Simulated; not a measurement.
# AlCu3: sliding across a plane

This session takes AlCu3 and sets out to slide the crystal rigidly across a (0 0 1) plane.

Computed with an electronic-structure code (DFT PBEsol, scalar-relativistic, plane waves, PAW, unless a step's input says otherwise).

3 further runs of the same task are left out: 3 set aside as unsound or not needed.

## (1) Starting point

Symmetry: Fm-3m, No. 225, cubic system. The conventional cell has a = 5.767 Å, b = 5.767 Å, c = 5.767 Å, α = 90.00°, β = 90.00°, γ = 90.00°. Al (site symmetry m-3m) is surrounded by 8 Cu at 2.50 Å. Cu (site symmetry m-3m) is surrounded by 8 Cu at 2.50 Å. Around Cu (site symmetry -43m) lie 4 Al at 2.50 Å and 4 Cu at 2.50 Å.

As a file:

```
CELL_PARAMETERS angstrom
-2.88347 -2.88347 0.00000
2.88347 -2.88347 0.00000
0.00000 0.00000 11.53388
ATOMIC_POSITIONS crystal
Al 0.50000 0.50000 0.25000
Al 0.00000 0.00000 0.50000
Al 0.50000 0.50000 0.75000
Al 0.00000 0.00000 0.00000
Cu 0.00000 0.00000 0.25000
Cu 0.50000 0.50000 0.50000
Cu 0.00000 0.00000 0.75000
Cu 0.50000 0.50000 0.00000
Cu 0.50000 0.00000 0.12500
Cu 0.00000 0.50000 0.37500
Cu 0.50000 0.00000 0.62500
Cu 0.00000 0.50000 0.87500
Cu 0.50000 0.00000 0.37500
Cu 0.00000 0.50000 0.62500
Cu 0.50000 0.00000 0.87500
Cu 0.00000 0.50000 0.12500
```

It goes back to an entry of the Materials Project, which need not be the stable form.

It is built from the cell relaxed beforehand with the same method (11.99 Å³/atom).

## (2) Zero of the scan

input.yaml reads:

```yaml
crystal:
  lattice:
    - [-2.883470478, -2.883470478, 0.0]
    - [2.883470478, -2.883470478, 0.0]
    - [0.0, 0.0, 11.5338819121]
  atoms:
    - { symbol: Al, position: [0.5, 0.5, 0.25] }
    - { symbol: Al, position: [0.0, 0.0, 0.5] }
    - { symbol: Al, position: [0.5, 0.5, 0.75] }
    - { symbol: Al, position: [0.0, 0.0, 0.0] }
    - { symbol: Cu, position: [0.0, 0.0, 0.25] }
    - { symbol: Cu, position: [0.5, 0.5, 0.5] }
    - { symbol: Cu, position: [0.0, 0.0, 0.75] }
    - { symbol: Cu, position: [0.5, 0.5, 0.0] }
    - { symbol: Cu, position: [0.5, 0.0, 0.125] }
    - { symbol: Cu, position: [0.0, 0.5, 0.375] }
    - { symbol: Cu, position: [0.5, 0.0, 0.625] }
    - { symbol: Cu, position: [0.0, 0.5, 0.875] }
    - { symbol: Cu, position: [0.5, 0.0, 0.375] }
    - { symbol: Cu, position: [0.0, 0.5, 0.625] }
    - { symbol: Cu, position: [0.5, 0.0, 0.875] }
    - { symbol: Cu, position: [0.0, 0.5, 0.125] }
basis:
  ecutwfc: 420
kpoints:
  mp_grid: { grid: [12, 12, 4] }
hamiltonian:
  xc: pbesol
scf:
  occupations: { method: gaussian, width: 0.15 }
output:
  forces: true
  stress: true
  eigenvalues: true
```

On the command line:

```bash
$ dft run input.yaml --threads 2 --pin off --max-ram 5120MiB --backend cpu --events-out ev --progress --plain --runs-dir out
```

What it wrote, cut to the lines that bear on the results:

```text
Warning: RAYON_NUM_THREADS=2 ignored (pool sized by the plan → 2); use --threads N
[...]
Pseudopotentials: kind: paw
Pseudopotential: Al, paw, valence charge 3, recommended cutoff 420 eV (normal), Al.paw
Pseudopotential: Cu, paw, valence charge 19, recommended cutoff 420 eV (normal), Cu.paw
Functional definition: PBEsol
[...]
Crystal: 16 atoms, lattice volume = 191.795 Å³
Basis set: ecut = 420 eV, 3775 PW (Γ), exchange–correlation on 60×60×160 points (8 copies of the dense FFT grid, shifted against one another)
Bands: 144, of which v1, the nominal top of the filled ones, is band 120 counted from 1 (119 counted from 0)
Symmetry: 64 space group operations
Space group: Fm-3m (ITA 225), of the structure as read, at distance tolerance 5.8e-5 Å
k-points: 84 of 576
[...]
SCF iter   1: F=—  HF=-81166.376582 eV  |F-HF|=—  |Δ(HF+E_count)|=         —  Δρ=1.34e-2  dr2=1.71e-1  ethr=1.77e-3  ⟨swp⟩=5.1  Hψ=43512  notcnv=0  defer=128
[...]
SCF iter   8: F=-81166.333815 eV  HF=-81166.333815 eV  |F-HF|=1.78e-8  |Δ(HF+E_count)|=   1.24e-7  Δρ=3.49e-6  dr2=2.46e-8  ethr=4.17e-11  ⟨swp⟩=8.4  Hψ=50062  notcnv=0
[...]
SCF converged after 8 iterations
Free energy (F): -81166.333815 eV
[...]
E sigma→0 (E₀):  -81166.309803 eV
Entropy (-TS):   -0.048023 eV (-3.001 meV/atom)
Fermi energy:    15.403096 eV
[...]
--- Forces (eV/Å), atoms counted from 1 ---
  atom   1  Al     0.00000000    -0.00000000     0.00000000
  atom   2  Al    -0.00000000     0.00000000     0.00000000
  atom   3  Al     0.00000000    -0.00000000     0.00000000
  atom   4  Al    -0.00000000     0.00000000     0.00000000
  atom   5  Cu    -0.00000000     0.00000000     0.00000000
  atom   6  Cu     0.00000000    -0.00000000     0.00000000
  atom   7  Cu    -0.00000000    -0.00000000     0.00000000
  atom   8  Cu     0.00000000    -0.00000000     0.00000000
[...]
--- Stress (GPa, compression-positive) ---
        0.014598       0.000000      -0.000000
        0.000000       0.014598       0.000000
       -0.000000       0.000000       0.022943
  P = ⅓ Tr σ = 0.0174 GPa (0.174 kbar)
--- Band table (eV; the first three rows and the last of 84) ---
[...]
```

Run time: 69 s. Hardware: 2 threads of Intel Xeon Platinum 8488C (Sapphire Rapids), shared host; peak memory 1.8 GiB.

The cell is repeated 4 times, 16 atoms in all. Reference values: F = -81166.3338 eV; pressure 0.02 GPa; largest force 0.000 eV/Å; gap on the mesh none (metal).

## (3) The scan: sliding across a plane

The cut lies on the cell's a–b face, a (0 0 1) plane of area 16.63 Å², between layers 1.44 Å apart (Al, Cu below, Cu above); the cell is 11.5 Å thick. Vector c is tilted by f times 1·a − 1·b (length 5.767 Å) with the atoms' Cartesian places fixed: one unrelaxed fault per cell.

## (4) At f = 0.167

input.yaml reads:

```yaml
crystal:
  lattice:
    - [-2.883470478, -2.883470478, 0.0]
    - [2.883470478, -2.883470478, 0.0]
    - [-0.9613490574, 0.0, 11.5338819121]
  atoms:
    - { symbol: Al, position: [0.46874375, 0.53125625, 0.1875] }
    - { symbol: Al, position: [-0.07293125, 0.07293125, 0.4375] }
    - { symbol: Al, position: [0.38539375, 0.61460625, 0.6875] }
    - { symbol: Al, position: [-0.15628125, 0.15628125, 0.9375] }
    - { symbol: Cu, position: [-0.03125625, 0.03125625, 0.1875] }
    - { symbol: Cu, position: [0.42706875, 0.57293125, 0.4375] }
    - { symbol: Cu, position: [-0.11460625, 0.11460625, 0.6875] }
    - { symbol: Cu, position: [0.34371875, 0.65628125, 0.9375] }
    - { symbol: Cu, position: [0.48958125, 0.01041875, 0.0625] }
    - { symbol: Cu, position: [-0.05209375, 0.55209375, 0.3125] }
    - { symbol: Cu, position: [0.40623125, 0.09376875, 0.5625] }
    - { symbol: Cu, position: [-0.13544375, 0.63544375, 0.8125] }
    - { symbol: Cu, position: [0.44790625, 0.05209375, 0.3125] }
    - { symbol: Cu, position: [-0.09376875, 0.59376875, 0.5625] }
    - { symbol: Cu, position: [0.36455625, 0.13544375, 0.8125] }
    - { symbol: Cu, position: [-0.01041875, 0.51041875, 0.0625] }
basis:
  ecutwfc: 420
kpoints:
  mp_grid: { grid: [12, 12, 4] }
hamiltonian:
  xc: pbesol
scf:
  occupations: { method: gaussian, width: 0.15 }
output:
  forces: true
  stress: true
  eigenvalues: true
```

On the command line:

```bash
$ dft run input.yaml --threads 2 --pin off --max-ram 5120MiB --backend cpu --events-out ev --progress --plain --runs-dir out
```

What it wrote, cut to the lines that bear on the results:

```text
Warning: RAYON_NUM_THREADS=2 ignored (pool sized by the plan → 2); use --threads N
[...]
[... 4 set-up lines as earlier in the session ...]
[...]
Crystal: 16 atoms, lattice volume = 191.795 Å³
Basis set: ecut = 420 eV, 3747 PW (Γ), exchange–correlation on 60×60×160 points (8 copies of the dense FFT grid, shifted against one another)
Bands: 144, of which v1, the nominal top of the filled ones, is band 120 counted from 1 (119 counted from 0)
Symmetry: 2 space group operations
Space group: Cm (ITA 8), of the structure as read, at distance tolerance 5.8e-5 Å
k-points: 164 of 576 (time reversal used)
[...]
SCF converged after 10 iterations
Free energy (F): -81163.791327 eV
[...]
E sigma→0 (E₀):  -81163.768694 eV
Entropy (-TS):   -0.045267 eV (-2.829 meV/atom)
Fermi energy:    15.412905 eV
[...]
--- Forces (eV/Å), atoms counted from 1 ---
  atom   1  Al     0.07487354     0.00000000     0.12362220
  atom   2  Al     0.00866264     0.00000000    -0.00471214
  atom   3  Al    -0.04517858    -0.00000000    -0.00314454
  atom   4  Al    -1.82807722     0.00000000    -3.51133032
  atom   5  Cu     0.10835140    -0.00000000     0.05456031
  atom   6  Cu     0.00577517     0.00000000    -0.00855581
  atom   7  Cu    -0.02516436    -0.00000000     0.03689189
  atom   8  Cu    -1.59662491     0.00000000    -3.62484581
[...]
--- Stress (GPa, compression-positive) ---
       -0.394166       0.000000       5.302585
        0.000000       8.990024      -0.000000
        5.302585      -0.000000       9.214061
  P = ⅓ Tr σ = 5.9366 GPa (59.366 kbar)
--- Band table (eV; the first three rows and the last of 164) ---
[...]
```

Wall time 4.2 min (2 threads of Intel Xeon Platinum 8488C (Sapphire Rapids), shared host); peak memory 3 GiB.

## (5) At f = 0.333

input.yaml reads:

```yaml
crystal:
  lattice:
    - [-2.883470478, -2.883470478, 0.0]
    - [2.883470478, -2.883470478, 0.0]
    - [-1.9221214206, 0.0, 11.5338819121]
  atoms:
    - { symbol: Al, position: [0.43750625, 0.56249375, 0.1875] }
    - { symbol: Al, position: [-0.14581875, 0.14581875, 0.4375] }
    - { symbol: Al, position: [0.27085625, 0.72914375, 0.6875] }
    - { symbol: Al, position: [-0.31246875, 0.31246875, 0.9375] }
    - { symbol: Cu, position: [-0.06249375, 0.06249375, 0.1875] }
    - { symbol: Cu, position: [0.35418125, 0.64581875, 0.4375] }
    - { symbol: Cu, position: [-0.22914375, 0.22914375, 0.6875] }
    - { symbol: Cu, position: [0.18753125, 0.81246875, 0.9375] }
    - { symbol: Cu, position: [0.47916875, 0.02083125, 0.0625] }
    - { symbol: Cu, position: [-0.10415625, 0.60415625, 0.3125] }
    - { symbol: Cu, position: [0.31251875, 0.18748125, 0.5625] }
    - { symbol: Cu, position: [-0.27080625, 0.77080625, 0.8125] }
    - { symbol: Cu, position: [0.39584375, 0.10415625, 0.3125] }
    - { symbol: Cu, position: [-0.18748125, 0.68748125, 0.5625] }
    - { symbol: Cu, position: [0.22919375, 0.27080625, 0.8125] }
    - { symbol: Cu, position: [-0.02083125, 0.52083125, 0.0625] }
basis:
  ecutwfc: 420
kpoints:
  mp_grid: { grid: [12, 12, 4] }
hamiltonian:
  xc: pbesol
scf:
  occupations: { method: gaussian, width: 0.15 }
output:
  forces: true
  stress: true
  eigenvalues: true
```

On the command line:

```bash
$ dft run input.yaml --threads 2 --pin off --max-ram 5120MiB --backend cpu --events-out ev --progress --plain --runs-dir out
```

What it wrote, cut to the lines that bear on the results:

```text
Warning: RAYON_NUM_THREADS=2 ignored (pool sized by the plan → 2); use --threads N
[...]
[... 4 set-up lines as earlier in the session ...]
[...]
Crystal: 16 atoms, lattice volume = 191.795 Å³
Basis set: ecut = 420 eV, 3767 PW (Γ), exchange–correlation on 60×60×160 points (8 copies of the dense FFT grid, shifted against one another)
Bands: 144, of which v1, the nominal top of the filled ones, is band 120 counted from 1 (119 counted from 0)
[... 2 set-up lines as earlier in the session ...]
k-points: 164 of 576 (time reversal used)
[...]
SCF converged after 10 iterations
Free energy (F): -81163.742761 eV
[...]
E sigma→0 (E₀):  -81163.718270 eV
Entropy (-TS):   -0.048981 eV (-3.061 meV/atom)
Fermi energy:    15.405656 eV
[...]
--- Forces (eV/Å), atoms counted from 1 ---
  atom   1  Al    -0.19315634     0.00000000     0.24209617
  atom   2  Al    -0.00209243     0.00000000    -0.02011594
  atom   3  Al     0.04226253     0.00000000     0.01081521
  atom   4  Al     1.70867162     0.00000000    -3.63545675
  atom   5  Cu    -0.09078069     0.00000000     0.03938445
  atom   6  Cu    -0.01382831     0.00000000     0.01474066
  atom   7  Cu     0.02866213     0.00000000     0.01953568
  atom   8  Cu     1.62662948     0.00000000    -3.61155975
[...]
--- Stress (GPa, compression-positive) ---
       -0.469609       0.000000      -5.327683
        0.000000       8.886244       0.000000
       -5.327683       0.000000       9.564659
  P = ⅓ Tr σ = 5.9938 GPa (59.938 kbar)
--- Band table (eV; the first three rows and the last of 164) ---
[...]
```

Wall time 4.1 min (2 threads of Intel Xeon Platinum 8488C (Sapphire Rapids), shared host); peak memory 3 GiB.

## (6) Results of the scan

```tsv
point	energy above the reference (meV/cell)	pressure (GPa)	largest force (eV/Å)
f = 0.167	2542.5	5.9	3.96
f = 0.333	2591.1	6.0	4.02
```

## (7) Summary of results

```
         quantity                         value
  points finished                             2
costliest of them  2591.1 meV/cell at f = 0.333
```

What this shows: No fit is made from so few points.
